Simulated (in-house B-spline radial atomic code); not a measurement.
# Cm⁹²⁺: ionisation energy by several methods

How far do functionals differ on the ionisation energy of Cm⁹²⁺? Each run solves Cm⁹²⁺ and then the next ion ([He] 2s1).

Method: non-relativistic, several functionals, spin-polarised, exact exchange averaged over the configuration; spherical all-electron atom at the radial basis limit. Code: in-house B-spline radial atomic code version 1.

### 1 What is computed

- element: curium (Z = 96)
- charge: +92
- electrons: 4
- configuration: [He] 2s2
- nucleus: point

Outer shells as boxes (Hund's rule):

[He] 2s2
```
[He] core
2s [↑↓]
```

Where spins are not typed, each open shell is filled with up spins first.

### 2 M06-2X

Settings of the run:

```ini
Z = 96
electrons = 4.0
configuration = [He] 2s2
hamiltonian = nr
method = m062x
spin_polarised = True
exact_exchange = averaged over the configuration
```

The run is started by

```console
python run_scf.py task.json out
```

task.json lists these runs, among others, and the program works through them in turn.

From the run's result record (rounded, not every field):

```text
{
  "status": "converged",
  "scf [iteration, energy, orbital gradient]": [
    [1, -11370.4574544, 0.256],
    [2, -11370.4592121, 0.00136],
    [3, -11370.4592122, 0.000684],
    [4, -11370.4592122, 0.000343],
    [5, -11370.4592122, 2.09e-06],
    [6, -11370.4592122, 1.4e-08]
  ],
  "energy [hartree]": {"total": -11370.4592122, "kinetic": 11370.2527, "nuclear": -22889.4495803, "coulomb": 227.258516854, "exact_exchange": -42.14616342, "xc": -36.3746852806},
  "orbitals [hartree, bohr; up spins, the down spins are equal]": [
    ["name", "occ", "eps", "<r>", "<r^2>", "<1/r>", "r_max", "density_at_nucleus"],
    ["1s up", 1.0, -4498.2157, 0.015699, 0.00032885, 95.642, 0.010444, 279520.0],
    ["2s up", 1.0, -1097.3587, 0.063485, 0.0047031, 23.574, 0.055234, 33919.0]
  ],
  "sum_r [bohr^k]": {"-1": 238.4318, "1": 0.158369, "2": 0.01006392},
  "density_at_nucleus [bohr^-3]": 626885.2,
  "spin_density_at_nucleus [bohr^-3]": 0.0,
  "mass_velocity [hartree]": -6463.978,
  "darwin [hartree]": 5033.96,
  "ionisation_energy [hartree]": 1100.24607
}
```

Wall time 0.09 s (1 thread, shared host).

The run also solves the next ion with the same method; the record keeps the difference, ionisation_energy. Meta-GGA runs start from a PBE run whose iterations are not counted.

### 3 CAM-B3LYP

Changes to the settings of step 2:

```diff
@@ -4,3 +4,3 @@
 hamiltonian = nr
-method = m062x
+method = camb3lyp
 spin_polarised = True
```

From the record:

```text
{
  "status": "converged",
  "scf [iteration, energy, orbital gradient]": [
    [1, -11365.5331098, 10.4],
    [2, -11370.0561029, 0.0489],
    [3, -11370.0561886, 0.0243],
    [4, -11370.0562098, 0.0121],
    [5, -11370.0562168, 6.14e-05],
    [6, -11370.0562168, 5.38e-07]
  ],
  "energy [hartree]": {"total": -11370.0562168, "kinetic": 11369.9590166, "nuclear": -22889.156483, "coulomb": 227.258831829, "exact_exchange": -15.1720969764, "xc": -62.9454852483},
  "orbitals [hartree, bohr; up spins, the down spins are equal]": [
    ["name", "occ", "eps", "<r>"],
    ["1s up", 1.0, -4491.8346, 0.0157],
    ["2s up", 1.0, -1095.7911, 0.063487]
  ],
  "sum_r [bohr^k]": {"-1": 238.4287, "1": 0.1583731, "2": 0.01006453},
  "ionisation_energy [hartree]": 1100.06027
}
```

It took 0.07 s on 1 thread, shared host.

### 4 LC-ωPBE

Changes to the settings of step 3:

```diff
@@ -4,3 +4,3 @@
 hamiltonian = nr
-method = camb3lyp
+method = lc_wpbe
 spin_polarised = True
```

From the record:

```text
{
  "status": "converged",
  "scf [iteration, energy, orbital gradient]": [
    [1, -11364.9875451, 10.3],
    [2, -11369.4962688, 0.0657],
    [3, -11369.4964253, 0.0326],
    [4, -11369.4964639, 0.0162],
    [5, -11369.4964765, 0.000109],
    [6, -11369.4964765, 5.74e-08]
  ],
  "energy [hartree]": {"total": -11369.4964765, "kinetic": 11369.3878588, "nuclear": -22888.5801842, "coulomb": 227.250194826, "exact_exchange": -0.902461211776, "xc": -76.6518846936},
  "orbitals [hartree, bohr; up spins, the down spins are equal]": [
    ["name", "occ", "eps", "<r>"],
    ["1s up", 1.0, -4487.343, 0.015703],
    ["2s up", 1.0, -1094.8795, 0.063486]
  ],
  "sum_r [bohr^k]": {"-1": 238.4227, "1": 0.1583784, "2": 0.01006529},
  "ionisation_energy [hartree]": 1100.15393
}
```

Run time: 0.19 s. Hardware: 1 thread, shared host.

### 5 Results

| method | rung | total energy (hartree) | ΔSCF (eV) | −ε highest (eV) | ΔSCF less tabulated (eV) |
| --- | --- | --- | --- | --- | --- |
| M06-2X | global hybrid | -11370.4592 | 29939.2 | 29860.7 (2s up) | -6060.8 |
| CAM-B3LYP | range-separated hybrid | -11370.0562 | 29934.2 | 29818.0 (2s up) | -6065.8 |
| LC-ωPBE | range-separated hybrid | -11369.4965 | 29936.7 | 29793.2 (2s up) | -6063.3 |

**Reading.** Tables give 36000 ± 400 eV (tabulated theoretical; NIST Atomic Spectra Database) for the ionisation energy. M06-2X misses by -6060.8 eV, the least, and CAM-B3LYP by -6065.8 eV (17 %), the most. All methods miss on the same side by much the same amount, which points to something that they share. These runs lack relativity altogether, which can outweigh the gaps between the methods, so the nearest may be so by luck. These runs leave out relativity, which matters at this nuclear charge.

Cost against accuracy (CPU time on one thread of a shared host; * marks runs that also wrote radial tables):

| method | CPU time | miss (eV) |
| --- | --- | --- |
| CAM-B3LYP | 0.07 s | -6065.8 |
| M06-2X | 0.09 s | -6060.8 |
| LC-ωPBE | 0.18 s | -6063.3 |
